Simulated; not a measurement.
# C2H4AlN: a spread of methods and bases, part 2 of 2

Gaussian basis; the settings change from run to run. The steps go on from the part before.

## 7. revPBE0/ANO-RCC-VTZP

Set apart from the defaults: multiplicity 3, density fitting with cc-pVTZ-jkfit.

in.yaml reads:

```yaml
crystal:
  periodic: [false, false, false]
  atoms:
    - {symbol: N, position_ang: [-0.896330, 1.149898, 1.891674]}
    - {symbol: C, position_ang: [-0.113365, 0.891797, 1.082705]}
    - {symbol: C, position_ang: [0.744383, 0.447738, 0.015769]}
    - {symbol: Al, position_ang: [-0.454950, -0.945397, -0.748024]}
    - {symbol: H, position_ang: [1.677889, 0.047588, 0.414747]}
    - {symbol: H, position_ang: [0.955072, 1.266817, -0.673767]}
    - {symbol: H, position_ang: [-1.475597, -0.505099, -1.869453]}
    - {symbol: H, position_ang: [-0.345002, -2.410441, -0.169451]}
basis:
  gaussian: {orbitals: ANO-RCC-VTZP, fitting: {mean_field: cc-pVTZ-jkfit}}
magnetization: {spin_polarized: true, initial_magnetization: 2}
hamiltonian: {xc: {name: revPBE0}}
```

Started as:

```sh
$ dft run in.yaml --threads 2 --pin off --events-out ev --progress --plain --max-ram 4352MiB
```

Log:

```text
Functional definition: revPBE0
  name "revPBE0"
  cite "Zhang & Yang, Phys. Rev. Lett. 80, 890 (1998) doi:10.1103/PhysRevLett.80.890"
  cite "Adamo & Barone, J. Chem. Phys. 110, 6158 (1999) doi:10.1063/1.478522"
  cite "Perdew, Burke & Ernzerhof, Phys. Rev. Lett. 77, 3865 (1996) doi:10.1103/PhysRevLett.77.3865"
  parameter a = 0.25
  parameter kappa = 1.245
  parameter beta = 0.06672455060314922
  exchange = (1 - a)*pbe_x(kappa = kappa, mu = beta*pi^2/3) + a*exact_x
  correlation = pbe_c(beta = beta)
478 factors; integrals over basis functions are off by at most 1.2e0 eV
mean field evaluation 1: about -10214.9557 eV, gradient 4.8e1 eV
mean field evaluation 2: about -9920.8840 eV, gradient 1.4e2 eV
mean field evaluation 4: about -10223.3546 eV, gradient 3.3e1 eV
mean field evaluation 8: about -10231.9039 eV, gradient 6.8e0 eV
mean field evaluation 16: about -10232.2954 eV, gradient 5.2e-2 eV
mean field evaluation 32: about -10232.6559 eV, gradient 6.7e-1 eV
mean field -10232.75931141 eV, -376.0469686810 hartree, gradient 1.2e-5 eV, S^2 2.019643; 5 other end points of the search recorded, 0 dependent functions left out
reference -10232.75937632 eV, -376.0469710664 hartree; 19, 17 occupied and 161, 163 virtual orbitals, 478 factors
Total energy: -10232.75937632 eV, -376.0469710664 hartree
Relativity: scalar
```

Run time: 14 s. Hardware: 2 threads of Arm Neoverse V2, shared host.

⟨S²⟩ 2.020.

## 8. B97M-V/cc-pVTZ-DK

Options: atoms shaken by 0.03 Å.

in.yaml reads:

```yaml
crystal:
  periodic: [false, false, false]
  atoms:
    - {symbol: N, position_ang: [-0.862289, 1.187908, 1.836487]}
    - {symbol: C, position_ang: [-0.078594, 0.924984, 1.055770]}
    - {symbol: C, position_ang: [0.720509, 0.487951, 0.037607]}
    - {symbol: Al, position_ang: [-0.450983, -0.924909, -0.759490]}
    - {symbol: H, position_ang: [1.685940, -0.005061, 0.378909]}
    - {symbol: H, position_ang: [0.960710, 1.315385, -0.699988]}
    - {symbol: H, position_ang: [-1.434605, -0.485719, -1.902243]}
    - {symbol: H, position_ang: [-0.312820, -2.384597, -0.157471]}
basis:
  gaussian: {orbitals: cc-pVTZ-DK}
hamiltonian: {xc: {name: B97M-V}}
```

Launched as before.

Log:

```text
Functional definition: B97M-V
  name "B97M-V"
  cite "Mardirossian & Head-Gordon, J. Chem. Phys. 142, 074111 (2015) doi:10.1063/1.4907719"
  cite "Becke, J. Chem. Phys. 107, 8554 (1997) doi:10.1063/1.475007"
  cite "Vydrov & Van Voorhis, J. Chem. Phys. 133, 244103 (2010) doi:10.1063/1.3521275"
  # Of w^i u^j: cxij and so on, Table III.
  parameter cx00 = 1.000
  parameter cx01 = 1.308
  parameter cx02 = 1.901
  parameter cx10 = 0.416
  parameter cx11 = 3.070
  parameter css00 = 1.000
  parameter css02 = -1.855
  parameter css10 = -5.668
  parameter css32 = -20.497
  parameter css42 = -20.364
  parameter cos00 = 1.000
  parameter cos01 = 1.573
  parameter cos03 = -6.298
  parameter cos10 = 2.535
  parameter cos32 = -6.427
  parameter b = 6.0
  parameter c = 0.01
  gx(w, u) = cx00 + cx01*u + cx02*u^2 + (cx10 + cx11*u)*w
  gss(w, u) = css00 + css02*u^2 + css10*w + (css32*w^3 + css42*w^4)*u^2
  gos(w, u) = cos00 + cos01*u + cos03*u^3 + cos10*w + cos32*w^3*u^2
  exchange = spin_sum(e_x_unif_s*gx(b97_w, b97_u_x))
  correlation = spin_sum(e_c_pw_mod_same_spin*gss(b97_w, b97_u_same))
      + integral(e_c_pw_mod_opposite_spin*gos(b97_w_opposite, b97_u_opposite)) + vv10(b, c)
1018 factors; their error is unknown
mean field evaluation 1: about -10230.8925 eV, gradient 5.6e1 eV
mean field evaluation 2: about -10215.8221 eV, gradient 8.6e1 eV
mean field evaluation 4: about -10237.9571 eV, gradient 1.3e1 eV
mean field evaluation 8: about -10238.3476 eV, gradient 2.4e-1 eV
mean field evaluation 16: about -10238.3289 eV, gradient 9.0e-5 eV
mean field -10238.32888020 eV, -376.2516465587 hartree, gradient 2.7e-5 eV, S^2 0.000000; 0 other end points of the search recorded, 0 dependent functions left out
reference -10238.32894393 eV, -376.2516489010 hartree; 18, 18 occupied and 162, 162 virtual orbitals, 1018 factors
Total energy: -10238.32894393 eV, -376.2516489010 hartree
Relativity: scalar
```

It took 6.5 s on 2 threads of Arm Neoverse V2, shared host.

## 9. LC-wPBE/def2-TZVPD

Set apart from the defaults: coordinates scaled by 0.96, a grid of angular degree 47.

in.yaml reads:

```yaml
crystal:
  periodic: [false, false, false]
  atoms:
    - {symbol: N, position_ang: [-0.860477, 1.103902, 1.816007]}
    - {symbol: C, position_ang: [-0.108830, 0.856125, 1.039397]}
    - {symbol: C, position_ang: [0.714607, 0.429828, 0.015139]}
    - {symbol: Al, position_ang: [-0.436752, -0.907581, -0.718103]}
    - {symbol: H, position_ang: [1.610774, 0.045685, 0.398157]}
    - {symbol: H, position_ang: [0.916869, 1.216144, -0.646816]}
    - {symbol: H, position_ang: [-1.416574, -0.484895, -1.794675]}
    - {symbol: H, position_ang: [-0.331202, -2.314023, -0.162673]}
basis:
  gaussian: {orbitals: def2-TZVPD, final_grid: {core_spheres: 20, valence_spheres: 16, degree: 47}}
hamiltonian: {xc: {name: LC-wPBE}}
```

Same command.

Log:

```text
Functional definition: LC-wPBE
  name "LC-wPBE"
  cite "Vydrov & Scuseria, J. Chem. Phys. 125, 234109 (2006) doi:10.1063/1.2409292"
  cite "Heyd & Scuseria, J. Chem. Phys. 120, 7274 (2004) doi:10.1063/1.1668634"
  cite "Ernzerhof & Perdew, J. Chem. Phys. 109, 3313 (1998) doi:10.1063/1.476928"
  cite "Perdew, Burke & Ernzerhof, Phys. Rev. Lett. 77, 3865 (1996) doi:10.1103/PhysRevLett.77.3865"
  parent pbe
  parameter omega = 0.4/bohr
  exchange = pbe_x_sr(omega) + exact_x_lr(omega)
  correlation = pbe_c
995 factors; their error is unknown
476 factors; integrals over basis functions are off by at most 2.9e-5 eV
mean field evaluation 1: about -10217.0940 eV, gradient 4.6e1 eV
mean field evaluation 2: about -10218.5060 eV, gradient 4.0e1 eV
mean field evaluation 4: about -10221.4957 eV, gradient 2.2e0 eV
mean field evaluation 8: about -10221.5088 eV, gradient 1.0e-1 eV
mean field evaluation 16: about -10221.4915 eV, gradient 7.3e-5 eV
mean field -10221.49146757 eV, -375.6328830573 hartree, gradient 7.3e-5 eV, S^2 0.000000; 0 other end points of the search recorded, 0 dependent functions left out
reference -10221.49146758 eV, -375.6328830576 hartree; 18, 18 occupied and 172, 172 virtual orbitals, 995 factors
Total energy: -10221.49146758 eV, -375.6328830576 hartree
```

It took 3.7 s on 2 threads of Arm Neoverse V2, shared host.

## 10. r2SCAN0/x2c-TZVPPall

in.yaml reads:

```yaml
crystal:
  periodic: [false, false, false]
  atoms:
    - {symbol: N, position_ang: [-0.896330, 1.149898, 1.891674]}
    - {symbol: C, position_ang: [-0.113365, 0.891797, 1.082705]}
    - {symbol: C, position_ang: [0.744383, 0.447738, 0.015769]}
    - {symbol: Al, position_ang: [-0.454950, -0.945397, -0.748024]}
    - {symbol: H, position_ang: [1.677889, 0.047588, 0.414747]}
    - {symbol: H, position_ang: [0.955072, 1.266817, -0.673767]}
    - {symbol: H, position_ang: [-1.475597, -0.505099, -1.869453]}
    - {symbol: H, position_ang: [-0.345002, -2.410441, -0.169451]}
basis:
  gaussian: {orbitals: x2c-TZVPPall}
hamiltonian: {xc: {name: r2SCAN0}}
```

Launched as before.

Log:

```text
Functional definition: r2SCAN0
  name "r2SCAN0"
  cite "Bursch, Neugebauer, Ehlert & Grimme, J. Chem. Phys. 156, 134105 (2022) doi:10.1063/5.0086040"
  cite "Furness, Kaplan, Ning, Perdew & Sun, J. Phys. Chem. Lett. 11, 8208 (2020) doi:10.1021/acs.jpclett.0c02405"
  cite "Furness, Kaplan, Ning, Perdew & Sun, J. Phys. Chem. Lett. 11, 9248 (2020) doi:10.1021/acs.jpclett.0c03077"
  parent r2scan
  parameter a = 0.25
  parameter k0 = 0.174
  parameter k1 = 0.065
  parameter a1 = 4.9479
  exchange = (1 - a)*r2scan_x(k0 = k0, k1 = k1, a1 = a1) + a*exact_x
  correlation = r2scan_c
1037 factors; their error is unknown
mean field evaluation 1: about -10231.3328 eV, gradient 4.9e1 eV
mean field evaluation 2: about -10229.6342 eV, gradient 5.5e1 eV
mean field evaluation 4: about -10236.6522 eV, gradient 3.2e0 eV
mean field evaluation 8: about -10236.7055 eV, gradient 4.7e-2 eV
mean field -10236.70552167 eV, -376.1919892330 hartree, gradient 2.5e-5 eV, S^2 0.000000; 0 other end points of the search recorded, 0 dependent functions left out
reference -10236.70553228 eV, -376.1919896230 hartree; 18, 18 occupied and 173, 173 virtual orbitals, 1037 factors
Total energy: -10236.70553228 eV, -376.1919896230 hartree
Relativity: scalar
```

Run time: 3.4 s. Hardware: 2 threads of Arm Neoverse V2, shared host; peak memory 0.4 GiB.

## 11. All runs side by side

```
               level  charge  multiplicity               geometry  functions  energy (eV)     time
        BHLYP/6-31G*       0             1                relaxed         72   -10234.811      1 s
     SVWN5/6-31++G**       1             2                relaxed        104   -10153.626      8 s
      B2PLYP/pcseg-2       0             1                relaxed        180   -10220.544    8.5 s
  B2PLYP/aug-pcseg-2       0             1  relaxed, point charge        280   -10220.437  2.3 min
    wPBEh/def2-TZVPD       0             1                 shaken        190   -10231.674    3.9 s
revPBE0/ANO-RCC-VTZP       0             3                relaxed        180   -10232.759     14 s
   B97M-V/cc-pVTZ-DK       0             1                 shaken        180   -10238.329    6.5 s
  LC-wPBE/def2-TZVPD       0             1                 scaled        190   -10221.491    3.7 s
r2SCAN0/x2c-TZVPPall       0             1                relaxed        191   -10236.706    3.4 s
```

## 12. Outcome

The summary covers parts 1 to 2.

```
                                         quantity                        value
                                             runs                            9
                                         quickest            BHLYP/6-31G*, 1 s
                                          slowest  B2PLYP/aug-pcseg-2, 2.3 min
spread of total energies, same state and geometry                      16.2 eV
```

In words: Run time spans a factor of 141, from BHLYP/6-31G* to B2PLYP/aug-pcseg-2. The jobs differ in tasks and options as well as level. Total energies at one charge and spin differ by 16 eV between levels, so only differences within one level mean anything. Some of these runs are scalar-relativistic and others not, which shifts the totals of all-electron atoms past neon by eV; core potentials, where a basis has them, take the core out of the total altogether. At the PBE0-D4/def2-TZVP geometry and in the same state, runs without warnings or point charges leave forces up to 0.77 eV/Å (B2PLYP/pcseg-2), against 6.2 eV/Å where the atoms were moved.
